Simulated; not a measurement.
# TaRu: biaxial against axial strain

Aim: for TaRu, map the energy over biaxial and axial strain.

Program: an electronic-structure code. Level of theory: DFT r2SCAN, scalar-relativistic, plane waves, PAW. These are calculated values, not measurements.

## 1. The system as given

It takes space group Pm-3m (No. 221, cubic). The conventional cell has a = 3.187 Å, b = 3.187 Å, c = 3.187 Å, α = 90.00°, β = 90.00°, γ = 90.00°. Ta (site symmetry m-3m) is surrounded by 8 Ru at 2.76 Å. Ru (site symmetry m-3m) has 8 Ta at 2.76 Å as nearest neighbours.

Coordinates:

```
CELL_PARAMETERS angstrom
3.18700 0.00000 0.00000
0.00000 3.18700 0.00000
0.00000 0.00000 3.18700
ATOMIC_POSITIONS crystal
Ta 0.50000 0.50000 0.50000
Ru 0.00000 0.00000 0.00000
```

The cell is taken as given, not relaxed at this level.

## 2. Zero of energy

Reference values: F = -15835.6470 eV; pressure -7.60 GPa; largest force 0.000 eV/Å; gap on the mesh none (metal). It was computed beforehand with the settings of the runs below.

## 3. Next: biaxial against axial strain

The cell is strained by p along both x and y and by q along z, with fractional coordinates fixed.

## 4. Point p = -0.080, q = -0.080

The input, input.yaml:

```yaml
crystal:
  lattice:
    - [2.93204, 0.0, 0.0]
    - [0.0, 2.93204, 0.0]
    - [0.0, 0.0, 2.93204]
  atoms:
    - { symbol: Ta, position: [0.5, 0.5, 0.5] }
    - { symbol: Ru, position: [0.0, 0.0, 0.0] }
basis:
  ecutwfc: 500
kpoints:
  mp_grid: { grid: [16, 16, 16] }
hamiltonian:
  xc: r2scan
scf:
  occupations: { method: gaussian, width: 0.15 }
output:
  forces: true
  stress: true
  eigenvalues: true
  write_density: true
  write_potential: true
  elf: true
  volumetric_format: npy
```

The run is started by

```bash
> dft run input.yaml --threads 1 --pin off --max-ram 2560MiB --backend cpu --events-out ev --progress --plain --runs-dir out
```

What it wrote (excerpt; [...] marks lines left out):

```text
Warning: RAYON_NUM_THREADS=1 ignored (pool sized by the plan → 1); use --threads N
[...]
Pseudopotentials: kind: paw
Pseudopotential: Ta, paw, valence charge 13, recommended cutoff 500 eV (meta_gga), Ta.paw
Pseudopotential: Ru, paw, valence charge 16, recommended cutoff 500 eV (meta_gga), Ru.paw
Functional definition: r2SCAN
[...]
Crystal: 2 atoms, lattice volume = 25.206 Å³
Basis set: ecut = 500 eV, 619 PW (Γ), exchange–correlation on 96×96×96 points (64 copies of the dense FFT grid, shifted against one another)
Bands: 19, of which v1, the nominal top of the filled ones, is band 15 counted from 1 (14 counted from 0)
Symmetry: 48 space group operations
Space group: Pm-3m (ITA 221), of the structure as read, at distance tolerance 2.9e-5 Å
k-points: 165 of 4096
[...]
SCF iter   1: F=—  HF=-15834.120649 eV  |F-HF|=—  |Δ(HF+E_count)|=         —  Δρ=1.33e-2  dr2=3.49e-2  dr2_τ=7.07e-2  ethr=1.77e-3  ⟨swp⟩=5.1  Hψ=14843  notcnv=0
[...]
SCF iter   8: F=-15834.180371 eV  HF=-15834.180371 eV  |F-HF|=6.95e-10  |Δ(HF+E_count)|=   9.17e-9  Δρ=3.71e-6  dr2=1.15e-9  dr2_τ=3.08e-10  ethr=3.45e-10  ⟨swp⟩=7.6  Hψ=20597  notcnv=0
[...]
SCF converged after 8 iterations
Free energy (F): -15834.180371 eV
[...]
E sigma→0 (E₀):  -15834.168432 eV
Entropy (-TS):   -0.023880 eV (-11.940 meV/atom)
Fermi energy:    28.002753 eV
[...]
--- Forces (eV/Å), atoms counted from 1 ---
  atom   1  Ta     0.00000000     0.00000000    -0.00000000
  atom   2  Ru    -0.00000000     0.00000000    -0.00000000
[...]
--- Stress (GPa, compression-positive) ---
       93.159548       0.000000       0.000000
        0.000000      93.159548       0.000000
        0.000000       0.000000      93.159548
  P = ⅓ Tr σ = 93.1595 GPa (931.595 kbar)
--- Band table (eV; the first three rows and the last of 165) ---
  k-point 0: bands = ["-48.0297", "-42.1660", "-17.2771", "-17.2771", "-17.2771", "-7.8756", "-7.8756", "-7.8756", "17.4508", "19.3815", "19.3815", "24.5118", "24.5118", "24.5118", "29.2435", "29.2435", "33.6379", "33.6379", "33.6379"]
[...]
```

It took 8 s on 1 thread of Intel Xeon Platinum 8488C (Sapphire Rapids), shared host; peak memory 0.49 GiB.

Density in a lattice plane of the grid's cell (edges 2.93 and 2.93 Å, at 0.000 of the third edge), which holds Ru.

Ten even steps from ' ' (0.32 e/Å³) to '@' (10.12 e/Å³):
```
@@@@%%##++--::..                  ..::--++##%%@@
%%%%##**==--..                      ..--==**##%%
******==--::..                      ..::--==****
====--::::..                          ..::::--==
::::......                              ......::
..                                              
                                                
                                                
                                                
                                                
                                                
                                                
                                                
..                                              
::::......                              ......::
====--::::..                          ..::::--==
******==--::..                      ..::--==****
%%%%##**==--..                      ..--==**##%%
@@@@%%##++--::..                  ..::--++##%%@@
@@@@@@%%**==::..                  ..::==**%%@@@@
```
Columns run along the first of these edges and rows up along the second, over one cell in 24 and 20 even steps from the bottom left corner. Atoms in the plane (fractional): Ru at (0.00, 0.00).

ELF in the same plane.

Ten even steps from '0' (0.15) to '9' (0.65):
```
246998531124442113589964
678998531234543213589987
899997531235553213579999
999875322345654322357899
555543333455655433334555
233322334455555443322333
111123344555555544332111
112234455544444555443221
334455555444344455555443
444556655443334455665544
334455555444344455555443
112234455544444555443221
111123344555555544332111
233322334455555443322333
555543333455655433334555
999875322345654322357899
899997531235553213579999
678998531234543213589987
246998531124442113589964
025888531124442113588852
```
Columns run along the first of these edges and rows up along the second, over one cell in 24 and 20 even steps from the bottom left corner. Atoms in the plane (fractional): Ru at (0.00, 0.00).

Both are smooth fields of the valence electrons: close to the nuclei they are not physical.

Maxima of ELF outside the ion cores: 0.45 between the atoms, 1.6 Å from Ru.

## 5. At p = -0.080, q = 0.000

input.yaml: that of step 4 with these lines changed.

```diff
@@ -4,3 +4,3 @@
     - [0.0, 2.93204, 0.0]
-    - [0.0, 0.0, 2.93204]
+    - [0.0, 0.0, 3.187]
   atoms:
@@ -20,5 +20 @@
   eigenvalues: true
-  write_density: true
-  write_potential: true
-  elf: true
-  volumetric_format: npy
```

The run is started by

```bash
> dft run input.yaml --threads 1 --pin off --max-ram 2560MiB --backend cpu --events-out ev --progress --plain --runs-dir out
```

What it wrote (excerpt; [...] marks lines left out):

```text
[...]
SCF converged after 8 iterations
Free energy (F): -15835.183873 eV
[...]
E sigma→0 (E₀):  -15835.175763 eV
Entropy (-TS):   -0.016219 eV (-8.109 meV/atom)
Fermi energy:    25.293436 eV
[...]
--- Forces (eV/Å), atoms counted from 1 ---
  atom   1  Ta     0.00000000    -0.00000000    -0.00000000
  atom   2  Ru    -0.00000000     0.00000000     0.00000000
[...]
--- Stress (GPa, compression-positive) ---
       48.243722      -0.000000       0.000000
       -0.000000      48.243722      -0.000000
        0.000000      -0.000000      51.175013
  P = ⅓ Tr σ = 49.2208 GPa (492.208 kbar)
--- Band table (eV; the first three rows and the last of 405) ---
  k-point 0: bands = ["-50.2484", "-44.8290", "-19.5314", "-19.4360", "-19.4360", "-10.6294", "-10.4627", "-10.4627", "15.3524", "17.7260", "17.9592", "22.1657", "22.1657", "23.0468", "25.9044", "27.3289", "30.5728", "30.6526", "30.6526"]
[...]
```

Run time: 19 s. Hardware: 1 thread of Intel Xeon Platinum 8488C (Sapphire Rapids), shared host; peak memory 0.61 GiB.

## 6. p = -0.080, q = 0.080

input.yaml: that of step 5 with these lines changed.

```diff
@@ -4,3 +4,3 @@
     - [0.0, 2.93204, 0.0]
-    - [0.0, 0.0, 3.187]
+    - [0.0, 0.0, 3.44196]
   atoms:
```

The run is started by

```bash
> dft run input.yaml --threads 1 --pin off --max-ram 2560MiB --backend cpu --events-out ev --progress --plain --runs-dir out
```

What it wrote (excerpt; [...] marks lines left out):

```text
[...]
SCF converged after 7 iterations
Free energy (F): -15835.602342 eV
[...]
E sigma→0 (E₀):  -15835.592094 eV
Entropy (-TS):   -0.020495 eV (-10.248 meV/atom)
Fermi energy:    22.821461 eV
[...]
--- Forces (eV/Å), atoms counted from 1 ---
  atom   1  Ta     0.00000000    -0.00000000    -0.00000000
  atom   2  Ru    -0.00000000     0.00000000     0.00000000
[...]
--- Stress (GPa, compression-positive) ---
       22.541271      -0.000000       0.000000
       -0.000000      22.541271      -0.000000
        0.000000      -0.000000      11.694818
  P = ⅓ Tr σ = 18.9258 GPa (189.258 kbar)
--- Band table (eV; the first three rows and the last of 405) ---
  k-point 0: bands = ["-52.1712", "-47.1525", "-21.4727", "-21.2974", "-21.2974", "-12.9624", "-12.7257", "-12.7257", "13.6023", "16.3163", "16.7329", "20.3070", "20.3070", "21.7179", "23.0895", "25.2477", "28.0133", "28.0937", "28.0937"]
[...]
```

Wall time 17 s (1 thread of Intel Xeon Platinum 8488C (Sapphire Rapids), shared host); peak memory 0.62 GiB.

## 7. p = 0.000, q = -0.080

input.yaml: that of step 6 with these lines changed.

```diff
@@ -2,5 +2,5 @@
   lattice:
-    - [2.93204, 0.0, 0.0]
-    - [0.0, 2.93204, 0.0]
-    - [0.0, 0.0, 3.44196]
+    - [3.187, 0.0, 0.0]
+    - [0.0, 3.187, 0.0]
+    - [0.0, 0.0, 2.93204]
   atoms:
@@ -20 +20,5 @@
   eigenvalues: true
+  write_density: true
+  write_potential: true
+  elf: true
+  volumetric_format: npy
```

The run is started by

```bash
> dft run input.yaml --threads 1 --pin off --max-ram 2560MiB --backend cpu --events-out ev --progress --plain --runs-dir out
```

What it wrote (excerpt; [...] marks lines left out):

```text
[...]
SCF converged after 8 iterations
Free energy (F): -15835.593110 eV
[...]
E sigma→0 (E₀):  -15835.580531 eV
Entropy (-TS):   -0.025159 eV (-12.579 meV/atom)
Fermi energy:    23.015869 eV
[...]
--- Forces (eV/Å), atoms counted from 1 ---
  atom   1  Ta     0.00000000     0.00000000     0.00000000
  atom   2  Ru    -0.00000000     0.00000000     0.00000000
[...]
--- Stress (GPa, compression-positive) ---
       13.893943       0.000000       0.000000
        0.000000      13.893943       0.000000
        0.000000       0.000000      21.142801
  P = ⅓ Tr σ = 16.3102 GPa (163.102 kbar)
--- Band table (eV; the first three rows and the last of 405) ---
  k-point 0: bands = ["-52.3647", "-47.2731", "-21.6184", "-21.6184", "-21.4633", "-13.0161", "-13.0161", "-12.8273", "13.4746", "16.2498", "16.4692", "19.8205", "20.7808", "20.7808", "23.5525", "24.9718", "27.8143", "27.8143", "27.8322"]
[...]
```

Run time: 20 s. Hardware: 1 thread of Intel Xeon Platinum 8488C (Sapphire Rapids), shared host; peak memory 0.62 GiB.

Density in a lattice plane of the grid's cell (edges 3.19 and 2.93 Å, at 0.000 of the third edge), which holds Ru.

Values in e/Å³, 12 rows by 12 columns:
```
 9.34  8.22  4.83  1.49  0.51  0.30  0.26  0.30  0.51  1.49  4.83  8.22
 6.32  5.32  2.94  0.96  0.43  0.29  0.26  0.29  0.43  0.96  2.94  5.32
 2.59  2.12  1.20  0.56  0.35  0.28  0.25  0.28  0.35  0.56  1.20  2.12
 0.69  0.62  0.49  0.37  0.30  0.26  0.25  0.26  0.30  0.37  0.49  0.62
 0.38  0.37  0.34  0.30  0.27  0.25  0.24  0.25  0.27  0.30  0.34  0.37
 0.32  0.32  0.31  0.29  0.26  0.25  0.24  0.25  0.26  0.29  0.31  0.32
 0.38  0.37  0.34  0.30  0.27  0.25  0.24  0.25  0.27  0.30  0.34  0.37
 0.69  0.62  0.49  0.37  0.30  0.26  0.25  0.26  0.30  0.37  0.49  0.62
 2.59  2.12  1.20  0.56  0.35  0.28  0.25  0.28  0.35  0.56  1.20  2.12
 6.32  5.32  2.94  0.96  0.43  0.29  0.26  0.29  0.43  0.96  2.94  5.32
 9.34  8.22  4.83  1.49  0.51  0.30  0.26  0.30  0.51  1.49  4.83  8.22
10.07  9.10  5.59  1.77  0.54  0.31  0.27  0.31  0.54  1.77  5.59  9.10
```
Columns run along the first of these edges and rows up along the second, over one cell in 12 and 12 even steps from the bottom left corner. Atoms in the plane (fractional): Ru at (0.00, 0.00).

ELF in the same plane.

Ten even steps from ' ' (0.14) to '@' (0.67):
```
--++##@@@@##==::....::--==--::....::==##@@@@##++
##%%@@@@@@##==::....--==++==--....::==##@@@@@@%%
%%@@@@@@##++--::::::====++====::::::--++##@@@@@@
######**++==::::::--==++++++==--::::::==++**####
====------::::----==++++++++++==----::::------==
  ........::--====++++++++++++++====--::........
......::::--==++++++++======++++++++==--::::....
--------==++++++++++==========++++++++++==------
========++++****++++====--====++++****++++======
--------==++++++++++==========++++++++++==------
......::::--==++++++++======++++++++==--::::....
  ........::--====++++++++++++++====--::........
====------::::----==++++++++++==----::::------==
######**++==::::::--==++++++==--::::::==++**####
%%@@@@@@##++--::::::====++====::::::--++##@@@@@@
##%%@@@@@@##==::....--==++==--....::==##@@@@@@%%
--++##@@@@##==::....::--==--::....::==##@@@@##++
  ::++%%%%##==::    ::--==--::    ::==##%%%%++::
```
Columns run along the first of these edges and rows up along the second, over one cell in 24 and 18 even steps from the bottom left corner. Atoms in the plane (fractional): Ru at (0.00, 0.00).

Both are smooth fields of the valence electrons: close to the nuclei they are not physical.

The highest ELF values outside the cores: 0.47 between the atoms, 1.6 Å from Ru.

## 8. p = 0.000, q = 0.080

input.yaml: that of step 7 with these lines changed.

```diff
@@ -4,3 +4,3 @@
     - [0.0, 3.187, 0.0]
-    - [0.0, 0.0, 2.93204]
+    - [0.0, 0.0, 3.44196]
   atoms:
```

The run is started by

```bash
> dft run input.yaml --threads 1 --pin off --max-ram 2560MiB --backend cpu --events-out ev --progress --plain --runs-dir out
```

What it wrote (excerpt; [...] marks lines left out):

```text
Warning: RAYON_NUM_THREADS=1 ignored (pool sized by the plan → 1); use --threads N
[...]
[... 4 set-up lines as earlier in the session ...]
[...]
Crystal: 2 atoms, lattice volume = 34.960 Å³
Basis set: ecut = 500 eV, 905 PW (Γ), exchange–correlation on 96×96×108 points (64 copies of the dense FFT grid, shifted against one another)
Bands: 19, of which v1, the nominal top of the filled ones, is band 15 counted from 1 (14 counted from 0)
Symmetry: 16 space group operations
Space group: P4/mmm (ITA 123), of the structure as read, at distance tolerance 3.3e-5 Å
k-points: 405 of 4096
[...]
SCF iter   1: F=—  HF=-15835.437624 eV  |F-HF|=—  |Δ(HF+E_count)|=         —  Δρ=9.05e-3  dr2=1.79e-2  dr2_τ=2.76e-2  ethr=1.77e-3  ⟨swp⟩=4.8  Hψ=32080  notcnv=0
[...]
SCF iter   7: F=-15835.450068 eV  HF=-15835.450068 eV  |F-HF|=3.98e-9  |Δ(HF+E_count)|=   3.78e-7  Δρ=7.86e-6  dr2=1.06e-8  dr2_τ=2.18e-9  ethr=3.45e-10  ⟨swp⟩=9.9  Hψ=55956  notcnv=0
[...]
SCF converged after 7 iterations
Free energy (F): -15835.450068 eV
[...]
E sigma→0 (E₀):  -15835.437654 eV
Entropy (-TS):   -0.024829 eV (-12.414 meV/atom)
Fermi energy:    19.089856 eV
[...]
--- Forces (eV/Å), atoms counted from 1 ---
  atom   1  Ta     0.00000000     0.00000000     0.00000000
  atom   2  Ru    -0.00000000     0.00000000     0.00000000
[...]
--- Stress (GPa, compression-positive) ---
      -24.627346       0.000000       0.000000
        0.000000     -24.627346       0.000000
        0.000000       0.000000     -19.395330
  P = ⅓ Tr σ = -22.8833 GPa (-228.833 kbar)
--- Band table (eV; the first three rows and the last of 405) ---
  k-point 0: bands = ["-56.0817", "-51.6342", "-25.2626", "-25.2626", "-25.2336", "-17.3324", "-17.2519", "-17.2519", "10.3756", "13.6847", "13.8171", "16.7777", "16.7777", "17.3215", "19.6764", "20.6137", "22.9028", "22.9238", "22.9238"]
[...]
```

Wall time 24 s (1 thread of Intel Xeon Platinum 8488C (Sapphire Rapids), shared host); peak memory 0.62 GiB.

Density in a lattice plane of the grid's cell (edges 3.19 and 3.44 Å, at 0.000 of the third edge), which holds Ru.

Ten even steps from '0' (0.19 e/Å³) to '9' (10.04 e/Å³):
```
9986421000000000124689
8765310000000000013567
5543210000000000012345
3221100000000000001122
1100000000000000000001
0000000000000000000000
0000000000000000000000
0000000000000000000000
0000000000000000000000
0000000000000000000000
0000000000000000000000
0000000000000000000000
0000000000000000000000
0000000000000000000000
1100000000000000000001
3221100000000000001122
5543210000000000012345
8765310000000000013567
9986421000000000124689
9987421000000000124789
```
Columns run along the first of these edges and rows up along the second, over one cell in 22 and 20 even steps from the bottom left corner. Atoms in the plane (fractional): Ru at (0.00, 0.00).

ELF in the same plane.

Values, 12 rows by 12 columns:
```
0.45 0.59 0.62 0.36 0.19 0.29 0.42 0.29 0.19 0.36 0.62 0.59
0.63 0.63 0.51 0.28 0.24 0.37 0.47 0.37 0.24 0.28 0.51 0.63
0.36 0.35 0.30 0.28 0.35 0.45 0.50 0.45 0.35 0.28 0.30 0.35
0.18 0.21 0.27 0.36 0.43 0.46 0.47 0.46 0.43 0.36 0.27 0.21
0.26 0.30 0.36 0.42 0.43 0.41 0.40 0.41 0.43 0.42 0.36 0.30
0.34 0.36 0.41 0.43 0.41 0.37 0.35 0.37 0.41 0.43 0.41 0.36
0.26 0.30 0.36 0.42 0.43 0.41 0.40 0.41 0.43 0.42 0.36 0.30
0.18 0.21 0.27 0.36 0.43 0.46 0.47 0.46 0.43 0.36 0.27 0.21
0.36 0.35 0.30 0.28 0.35 0.45 0.50 0.45 0.35 0.28 0.30 0.35
0.63 0.63 0.51 0.28 0.24 0.37 0.47 0.37 0.24 0.28 0.51 0.63
0.45 0.59 0.62 0.36 0.19 0.29 0.42 0.29 0.19 0.36 0.62 0.59
0.14 0.43 0.61 0.38 0.17 0.26 0.40 0.26 0.17 0.38 0.61 0.43
```
Columns run along the first of these edges and rows up along the second, over one cell in 12 and 12 even steps from the bottom left corner. Atoms in the plane (fractional): Ru at (0.00, 0.00).

Both are smooth fields of the valence electrons: close to the nuclei they are not physical.

Outside the cores ELF peaks at 0.50 between the atoms, 1.8 Å from Ta.

## 9. Point p = 0.080, q = -0.080

input.yaml: that of step 8 with these lines changed.

```diff
@@ -2,5 +2,5 @@
   lattice:
-    - [3.187, 0.0, 0.0]
-    - [0.0, 3.187, 0.0]
-    - [0.0, 0.0, 3.44196]
+    - [3.44196, 0.0, 0.0]
+    - [0.0, 3.44196, 0.0]
+    - [0.0, 0.0, 2.93204]
   atoms:
@@ -20,5 +20 @@
   eigenvalues: true
-  write_density: true
-  write_potential: true
-  elf: true
-  volumetric_format: npy
```

The run is started by

```bash
> dft run input.yaml --threads 1 --pin off --max-ram 2560MiB --backend cpu --events-out ev --progress --plain --runs-dir out
```

What it wrote (excerpt; [...] marks lines left out):

```text
[...]
SCF converged after 8 iterations
Free energy (F): -15835.305758 eV
[...]
E sigma→0 (E₀):  -15835.292013 eV
Entropy (-TS):   -0.027490 eV (-13.745 meV/atom)
Fermi energy:    18.945839 eV
[...]
--- Forces (eV/Å), atoms counted from 1 ---
  atom   1  Ta     0.00000000    -0.00000000     0.00000000
  atom   2  Ru    -0.00000000     0.00000000     0.00000000
[...]
--- Stress (GPa, compression-positive) ---
      -26.682270       0.000000       0.000000
        0.000000     -26.682270       0.000000
        0.000000       0.000000      -7.622336
  P = ⅓ Tr σ = -20.3290 GPa (-203.290 kbar)
--- Band table (eV; the first three rows and the last of 405) ---
  k-point 0: bands = ["-55.8668", "-51.4263", "-25.1211", "-25.1211", "-24.8490", "-17.1640", "-17.1640", "-16.8417", "10.4940", "13.7172", "14.0097", "16.1826", "17.7894", "17.7894", "19.0113", "21.2115", "23.1521", "23.2675", "23.2675"]
[...]
```

Wall time 20 s (1 thread of Intel Xeon Platinum 8488C (Sapphire Rapids), shared host); peak memory 0.63 GiB.

## 10. Point p = 0.080, q = 0.000

input.yaml: that of step 9 with these lines changed.

```diff
@@ -4,3 +4,3 @@
     - [0.0, 3.44196, 0.0]
-    - [0.0, 0.0, 2.93204]
+    - [0.0, 0.0, 3.187]
   atoms:
```

The run is started by

```bash
> dft run input.yaml --threads 1 --pin off --max-ram 2560MiB --backend cpu --events-out ev --progress --plain --runs-dir out
```

What it wrote (excerpt; [...] marks lines left out):

```text
[...]
SCF converged after 8 iterations
Free energy (F): -15834.913801 eV
[...]
E sigma→0 (E₀):  -15834.896725 eV
Entropy (-TS):   -0.034151 eV (-17.075 meV/atom)
Fermi energy:    17.380002 eV
[...]
--- Forces (eV/Å), atoms counted from 1 ---
  atom   1  Ta    -0.00000000     0.00000000     0.00000000
  atom   2  Ru     0.00000000    -0.00000000     0.00000000
[...]
--- Stress (GPa, compression-positive) ---
      -33.624627       0.000000       0.000000
        0.000000     -33.624627       0.000000
        0.000000       0.000000     -31.630894
  P = ⅓ Tr σ = -32.9600 GPa (-329.600 kbar)
--- Band table (eV; the first three rows and the last of 405) ---
  k-point 0: bands = ["-57.6369", "-53.5285", "-26.8200", "-26.8200", "-26.7655", "-19.1878", "-19.1878", "-19.0927", "9.0979", "12.5509", "12.6647", "15.0528", "15.6802", "15.6802", "17.8965", "18.8334", "20.8106", "20.8300", "20.8300"]
[...]
```

Wall time 21 s (1 thread of Intel Xeon Platinum 8488C (Sapphire Rapids), shared host); peak memory 0.7 GiB.

## 11. At p = 0.080, q = 0.080

input.yaml: that of step 10 with these lines changed.

```diff
@@ -4,3 +4,3 @@
     - [0.0, 3.44196, 0.0]
-    - [0.0, 0.0, 3.187]
+    - [0.0, 0.0, 3.44196]
   atoms:
```

The run is started by

```bash
> dft run input.yaml --threads 1 --pin off --max-ram 2560MiB --backend cpu --events-out ev --progress --plain --runs-dir out
```

What it wrote (excerpt; [...] marks lines left out):

```text
Warning: RAYON_NUM_THREADS=1 ignored (pool sized by the plan → 1); use --threads N
[...]
[... 4 set-up lines as earlier in the session ...]
[...]
Crystal: 2 atoms, lattice volume = 40.777 Å³
Basis set: ecut = 500 eV, 1021 PW (Γ), exchange–correlation on 108×108×108 points (64 copies of the dense FFT grid, shifted against one another)
Bands: 19, of which v1, the nominal top of the filled ones, is band 15 counted from 1 (14 counted from 0)
[... 1 set-up line as earlier in the session ...]
Space group: Pm-3m (ITA 221), of the structure as read, at distance tolerance 3.4e-5 Å
k-points: 165 of 4096
[...]
SCF converged after 7 iterations
Free energy (F): -15834.206891 eV
[...]
E sigma→0 (E₀):  -15834.182215 eV
Entropy (-TS):   -0.049351 eV (-24.676 meV/atom)
Fermi energy:    15.910228 eV
[...]
--- Forces (eV/Å), atoms counted from 1 ---
  atom   1  Ta     0.00000000    -0.00000000    -0.00000000
  atom   2  Ru     0.00000000     0.00000000     0.00000000
[...]
--- Stress (GPa, compression-positive) ---
      -39.539018      -0.000000       0.000000
       -0.000000     -39.539018       0.000000
        0.000000       0.000000     -39.539018
  P = ⅓ Tr σ = -39.5390 GPa (-395.390 kbar)
--- Band table (eV; the first three rows and the last of 165) ---
  k-point 0: bands = ["-59.1247", "-55.3031", "-28.2863", "-28.2863", "-28.2863", "-20.9186", "-20.9186", "-20.9186", "7.9365", "11.5248", "11.5248", "14.0281", "14.0281", "14.0281", "16.7488", "16.7488", "18.8452", "18.8452", "18.8452"]
[...]
```

Run time: 12 s. Hardware: 1 thread of Intel Xeon Platinum 8488C (Sapphire Rapids), shared host; peak memory 0.57 GiB.

[end of part 1 of 2]
